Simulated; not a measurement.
# ZnSe₂: a line through a two-coordinate scan, part 2 of 2

Aim: follow the energy of ZnSe₂ (Pa-3, No. 205; 12 atoms in the cell) along one coordinate, c/a of the conventional cell, with the other held at volume per atom = 24.91 Å³.

DFT PBE, scalar-relativistic, plane waves, PAW.

## 7. Changed: pseudopotentials.source jth, occupations.width 0.2, ecutwfc left out, folder left out

Input file input.yaml:

```yaml
crystal:
  lattice:
    - [6.5533473587, 0.0, 0.0]
    - [0.0, 6.5533473587, 0.0]
    - [0.0, 0.0, 6.9603102297]
  atoms:
    - { symbol: Zn, position: [0.5, 0.5, 0.0] }
    - { symbol: Zn, position: [0.5, 0.0, 0.5] }
    - { symbol: Zn, position: [0.0, 0.5, 0.5] }
    - { symbol: Zn, position: [0.0, 0.0, 0.0] }
    - { symbol: Se, position: [0.108628966, 0.891371034, 0.391371034] }
    - { symbol: Se, position: [0.891371034, 0.391371034, 0.108628966] }
    - { symbol: Se, position: [0.391371034, 0.108628966, 0.891371034] }
    - { symbol: Se, position: [0.608628966, 0.608628966, 0.608628966] }
    - { symbol: Se, position: [0.891371034, 0.108628966, 0.608628966] }
    - { symbol: Se, position: [0.108628966, 0.608628966, 0.891371034] }
    - { symbol: Se, position: [0.608628966, 0.891371034, 0.108628966] }
    - { symbol: Se, position: [0.391371034, 0.391371034, 0.391371034] }
kpoints:
  mp_grid: { grid: [6, 6, 6] }
hamiltonian:
  xc: pbe
  pseudopotentials: { kind: paw, source: jth }
scf:
  occupations: { method: gaussian, width: 0.2 }
output:
  forces: true
  eigenvalues: true
  stress: true
```

The run is started by

```console
dft run input.yaml --threads 4 --pin off --max-ram 8192MiB --backend cpu --events-out ev --progress --plain --runs-dir out
```

The log of the run (excerpt; [...] marks lines left out):

```text
Warning: <dir> the checks of this Zn dataset prove no rule for summing its radial tables, as where they were carried onto another mesh than they were made on, and Gregory's rule is taken, under which a leading mesh point left out moves its sums only by what lay on the interval it spanned. [...]
Warning: <dir> the checks of this Se dataset prove no rule for summing its radial tables, as where they were carried onto another mesh than they were made on, and Gregory's rule is taken, under which a leading mesh point left out moves its sums only by what lay on the interval it spanned. [...]
Warning: RAYON_NUM_THREADS=4 ignored (pool sized by the plan → 4); use --threads N
[...]
Pseudopotentials: kind: paw
Pseudopotential: Zn, paw, valence charge 12, recommended cutoff 1080 eV (normal), Zn.paw
Pseudopotential: Se, paw, valence charge 6, recommended cutoff 270 eV (normal), Se.paw
Functional definition: PBE
[...]
Crystal: 12 atoms, lattice volume = 298.920 Å³
Basis set: ecut = 1080 eV, 24097 PW (Γ), exchange–correlation on 180×180×192 points (8 copies of the dense FFT grid, shifted against one another)
[...]
Space group: Pbca (ITA 61), of the structure as read, at distance tolerance 6.7e-5 Å
k-points: 64 of 216
[...]
SCF iter   1: F=—  HF=-33880.987237 eV  |F-HF|=—  |Δ(HF+E_count)|=         —  Δρ=3.39e-2  dr2=3.38e0  ethr=3.10e-3  ⟨swp⟩=13.5  Hψ=27568  notcnv=0
[...]
SCF iter   9: F=-33879.818568 eV  HF=-33879.818568 eV  |F-HF|=4.15e-10  |Δ(HF+E_count)|=   1.58e-7  Δρ=1.14e-6  dr2=6.56e-9  ethr=1.04e-10  ⟨swp⟩=17.5  Hψ=23912  notcnv=0
[...]
SCF converged after 9 iterations
Free energy (F): -33879.818568 eV
[...]
E sigma→0 (E₀):  -33879.817105 eV
Entropy (-TS):   -0.002926 eV (-0.244 meV/atom)
Fermi energy:    5.862843 eV
[...]
--- Forces (eV/Å), atoms counted from 1 ---
  atom   1  Zn     0.00000000     0.00000000     0.00000000
  atom   2  Zn     0.00000000     0.00000000     0.00000000
  atom   3  Zn    -0.00000000     0.00000000     0.00000000
  atom   4  Zn    -0.00000000     0.00000000    -0.00000000
  atom   5  Se    -0.32217793     0.27767964     0.54416883
  atom   6  Se     0.32217793     0.27767964    -0.54416883
  atom   7  Se     0.32217793    -0.27767964     0.54416883
  atom   8  Se    -0.32217793    -0.27767964    -0.54416883
[...]
--- Stress (GPa, compression-positive) ---
       -6.594279       0.000000       0.000000
        0.000000      -6.597123       0.000000
        0.000000       0.000000      -6.802601
  P = ⅓ Tr σ = -6.6647 GPa (-66.647 kbar)
--- Band table (eV; the first three rows and the last of 64) ---
[...]
```

Run time: 61 s. Hardware: 4 threads of AMD EPYC 7B13 (Zen 3), shared host; peak memory 4.1 GiB.

| run | ending | energy change | pressure (GPa) | gap (eV) | force (eV/Å) | cycles | time |
| --- | --- | --- | --- | --- | --- | --- | --- |
| step 6 | converged | - | -6.6 | 0.37 | 0.70 | 10 | 35 s |
| variant | converged | not comparable | -6.7 | 0.37 | 0.69 | 9 | 61 s |

After a change of potentials the difference of the totals has no physical meaning; pressure, gap, moments and forces, where computed, barely move. Cost: 9 SCF cycles against 10, 61 s against 35 s.

## 8. Grid point (24.91 Å³, 1.128)

Input file input.yaml:

```yaml
crystal:
  lattice:
    - [6.4227787141, 0.0, 0.0]
    - [0.0, 6.4227787141, 0.0]
    - [0.0, 0.0, 7.2461789453]
  atoms:
    - { symbol: Zn, position: [0.5, 0.5, 0.0] }
    - { symbol: Zn, position: [0.5, 0.0, 0.5] }
    - { symbol: Zn, position: [0.0, 0.5, 0.5] }
    - { symbol: Zn, position: [0.0, 0.0, 0.0] }
    - { symbol: Se, position: [0.108628966, 0.891371034, 0.391371034] }
    - { symbol: Se, position: [0.891371034, 0.391371034, 0.108628966] }
    - { symbol: Se, position: [0.391371034, 0.108628966, 0.891371034] }
    - { symbol: Se, position: [0.608628966, 0.608628966, 0.608628966] }
    - { symbol: Se, position: [0.891371034, 0.108628966, 0.608628966] }
    - { symbol: Se, position: [0.108628966, 0.608628966, 0.891371034] }
    - { symbol: Se, position: [0.608628966, 0.891371034, 0.108628966] }
    - { symbol: Se, position: [0.391371034, 0.391371034, 0.391371034] }
basis:
  ecutwfc: 520.0
kpoints:
  mp_grid: { grid: [6, 6, 6] }
hamiltonian:
  xc: pbe
  pseudopotentials: { kind: paw, paw: { folder: soft_1 } }
scf:
  occupations: { method: gaussian, width: 0.05 }
output:
  forces: true
  stress: true
  eigenvalues: true
  write_density: true
  write_potential: true
  elf: true
  volumetric_format: npy
```

The run is started by

```console
dft run input.yaml --threads 4 --pin off --max-ram 8192MiB --backend cpu --events-out ev --progress --plain --runs-dir out
```

The log of the run (excerpt; [...] marks lines left out):

```text
Warning: RAYON_NUM_THREADS=4 ignored (pool sized by the plan → 4); use --threads N
[...]
[... 4 set-up lines as earlier in the session ...]
[...]
Crystal: 12 atoms, lattice volume = 298.920 Å³
Basis set: ecut = 520 eV, 8023 PW (Γ), exchange–correlation on 96×96×108 points (8 copies of the dense FFT grid, shifted against one another)
Bands: 106, of which v1, the nominal top of the filled ones, is band 88 counted from 1 (87 counted from 0)
[... 2 set-up lines as earlier in the session ...]
k-points: 64 of 216
[...]
SCF iter   1: F=—  HF=-57035.174295 eV  |F-HF|=—  |Δ(HF+E_count)|=         —  Δρ=6.64e-2  dr2=1.04e1  ethr=3.10e-3  ⟨swp⟩=6.2  Hψ=26911  notcnv=0  defer=38
[...]
SCF converged after 10 iterations
Free energy (F): -57031.744001 eV
[...]
E sigma→0 (E₀):  -57031.744001 eV
Entropy (-TS):   -0.000000 eV (-0.000 meV/atom)
Fermi energy:    6.896193 eV
[...]
--- Forces (eV/Å), atoms counted from 1 ---
  atom   1  Zn     0.00000000    -0.00000000     0.00000000
  atom   2  Zn    -0.00000000     0.00000000     0.00000000
  atom   3  Zn     0.00000000    -0.00000000     0.00000000
  atom   4  Zn    -0.00000000     0.00000000     0.00000000
  atom   5  Se    -0.32460314     0.22024485     0.70376539
  atom   6  Se     0.32460314     0.22024485    -0.70376539
  atom   7  Se     0.32460314    -0.22024485     0.70376539
  atom   8  Se    -0.32460314    -0.22024485    -0.70376539
[...]
--- Stress (GPa, compression-positive) ---
       -5.895365       0.000000       0.000000
        0.000000      -5.869257       0.000000
        0.000000       0.000000      -6.812144
  P = ⅓ Tr σ = -6.1923 GPa (-61.923 kbar)
--- Band table (eV; the first three rows and the last of 64) ---
[...]
```

It took 44 s on 4 threads of AMD EPYC 7B13 (Zen 3), shared host; peak memory 2.3 GiB.

Density in a lattice plane of the grid's cell (edges 6.42 and 7.25 Å, at 0.000 of the third edge), which holds Zn.

Ten even steps from '0' (0.04 e/Å³) to '9' (46.69 e/Å³):
```
2100000000000000000001
0000000000000000000000
0000000000000000000000
0000000000000000000000
0000000000000000000000
0000000000000000000000
0000000000000000000000
0000000000000000000000
0000000000121000000000
0000000000383000000000
0000000000121000000000
0000000000000000000000
0000000000000000000000
0000000000000000000000
0000000000000000000000
0000000000000000000000
0000000000000000000000
0000000000000000000000
2100000000000000000001
9400000000000000000004
```
Columns run along the first of these edges and rows up along the second, over one cell in 22 and 20 even steps from the bottom left corner. Atoms in the plane (fractional): Zn at (0.50, 0.50), Zn at (0.00, 0.00).

ELF in the same plane.

Ten even steps from ' ' (0.00) to '@' (0.85):
```
    ....--##@@%%%%######**++======--......  
......::==%%@@@@%%%%%%##**==::..............
......::==##@@@@@@@@@@%%**--..      ........
::......::**%%@@@@@@@@%%**--      ::======--
##==..    --**%%@@@@%%##==..  ..::**%%@@@@%%
@@**--      ::--====--::......::**%%@@@@@@@@
%%**--..      ..............::==%%@@@@@@@@@@
##**==::......................==%%@@@@%%##%%
##**++======--......      ....--##@@%%%%####
%%##########++::..          ..::++##########
######%%%%@@##--....      ......--======++**
##%%##%%@@@@%%==......................::==**
%%@@@@@@@@@@%%==::..............      ..--**
@@@@@@@@@@%%**::......::--====--::      --**
##%%@@@@%%**::..  ..==##%%@@@@%%**--    ..==
::--======::      --**%%@@@@@@@@%%**::......
..........      ..--**%%@@@@@@@@@@##==::....
................::==**##%%%%%%@@@@%%==::....
    ......--======++**######%%%%@@##--....  
      ..::++##########%%##########++::..    
```
Columns run along the first of these edges and rows up along the second, over one cell in 22 and 20 even steps from the bottom left corner. Atoms in the plane (fractional): Zn at (0.50, 0.50), Zn at (0.00, 0.00).

Both are smooth fields of the valence electrons: close to the nuclei they are not physical.

Outside the cores ELF peaks at 0.87 on the Se–Zn line, 1.0 Å from Se; 0.87 in the shell around Se, 0.9 Å from Se; 0.69 on the Se–Se line, 1.2 Å from Se.

On the map this point reads 88 meV/atom.

## 9. Changing settings: mixing.algorithm anderson, mixing.beta 0.5, ecutwfc left out

Edit input.yaml of step 8 so:

```diff
@@ -18,4 +18,2 @@
     - { symbol: Se, position: [0.391371034, 0.391371034, 0.391371034] }
-basis:
-  ecutwfc: 520.0
 kpoints:
@@ -27,9 +25,6 @@
   occupations: { method: gaussian, width: 0.05 }
+  mixing: { algorithm: anderson, beta: 0.5 }
 output:
   forces: true
+  eigenvalues: true
   stress: true
-  eigenvalues: true
-  write_density: true
-  write_potential: true
-  elf: true
-  volumetric_format: npy
```

The run is started by

```console
dft run input.yaml --threads 4 --pin off --max-ram 8192MiB --backend cpu --events-out ev --progress --plain --runs-dir out
```

The log of the run (excerpt; [...] marks lines left out):

```text
Warning: RAYON_NUM_THREADS=4 ignored (pool sized by the plan → 4); use --threads N
[...]
[... 4 set-up lines as earlier in the session ...]
[...]
Crystal: 12 atoms, lattice volume = 298.920 Å³
Basis set: ecut = 420 eV, 5821 PW (Γ), exchange–correlation on 90×90×100 points (8 copies of the dense FFT grid, shifted against one another)
Bands: 106, of which v1, the nominal top of the filled ones, is band 88 counted from 1 (87 counted from 0)
[... 2 set-up lines as earlier in the session ...]
k-points: 64 of 216
[...]
SCF iter   1: F=—  HF=-57035.126251 eV  |F-HF|=—  |Δ(HF+E_count)|=         —  Δρ=6.56e-2  dr2=1.03e1  ethr=3.10e-3  ⟨swp⟩=6.2  Hψ=26932  notcnv=0  defer=32
[...]
Free energy (F): -57031.727155 eV
[...]
E sigma→0 (E₀):  -57031.727155 eV
Entropy (-TS):   -0.000000 eV (-0.000 meV/atom)
Fermi energy:    6.896984 eV
[...]
--- Forces (eV/Å), atoms counted from 1 ---
  atom   1  Zn     0.00000000     0.00000000     0.00000000
  atom   2  Zn     0.00000000    -0.00000000     0.00000000
  atom   3  Zn    -0.00000000     0.00000000     0.00000000
  atom   4  Zn     0.00000000    -0.00000000     0.00000000
  atom   5  Se    -0.32466196     0.22028604     0.70359088
  atom   6  Se     0.32466196     0.22028604    -0.70359088
  atom   7  Se     0.32466196    -0.22028604     0.70359088
  atom   8  Se    -0.32466196    -0.22028604    -0.70359088
[...]
--- Stress (GPa, compression-positive) ---
       -5.890202       0.000000       0.000000
        0.000000      -5.864404       0.000000
        0.000000       0.000000      -6.806280
  P = ⅓ Tr σ = -6.1870 GPa (-61.870 kbar)
--- Band table (eV; the first three rows and the last of 64) ---
[...]
```

Run time: 29 s. Hardware: 4 threads of AMD EPYC 7B13 (Zen 3), shared host; peak memory 1.8 GiB.

| run | ending | energy change | pressure (GPa) | gap (eV) | force (eV/Å) | cycles | time |
| --- | --- | --- | --- | --- | --- | --- | --- |
| step 8 | converged | 0 | -6.2 | 0.30 | 0.81 | 10 | 44 s |
| variant | converged | +1.4 meV/atom | -6.2 | 0.30 | 0.81 | 12 | 29 s |


## 10. Results

What follows sums up all 2 parts.

| c/a of the conventional cell | step | energy (meV/atom) | slope (meV/atom per unit) | pressure (GPa) | band gap on the k-mesh (eV) | largest force on an atom (eV/Å) |
| --- | --- | --- | --- | --- | --- | --- |
| 0.886 | 3 | 86 | −92 | −6.13 | 0.68 | 0.85 |
| 0.942 | 4 | 84 | −10 | −6.64 | 0.50 | 0.70 |
| 1.000 | 5 | 84 | 0 | −6.81 | 0.50 | 0.65 |
| 1.062 | 6 | 84 | 21 | −6.65 | 0.37 | 0.70 |
| 1.128 | 8 | 88 | 85 | −6.19 | 0.30 | 0.81 |

Energies count from the relaxed crystal. Slopes come from the forces (and the stress, where the cell changes), not from differences of energies.

```
                                                                                                                    run        outcome
step 7, run with pseudopotentials.source jth, occupations.width 0.2, ecutwfc left out, folder left out (against step 6)      converged
                         step 9, run with mixing.algorithm anderson, mixing.beta 0.5, ecutwfc left out (against step 8)  +1.4 meV/atom
```

**Reading.** Along the line the energy is lowest at 1.000, 84 meV/atom from the zero. The highest point computed, at 1.128, lies 3.7 meV/atom above the lowest. This is one cut through a surface in two coordinates; the map's lowest point lies off it.

The gaps are Kohn-Sham values of a semilocal functional, not quasiparticle or optical gaps. Such gaps usually fall short of the measured ones.
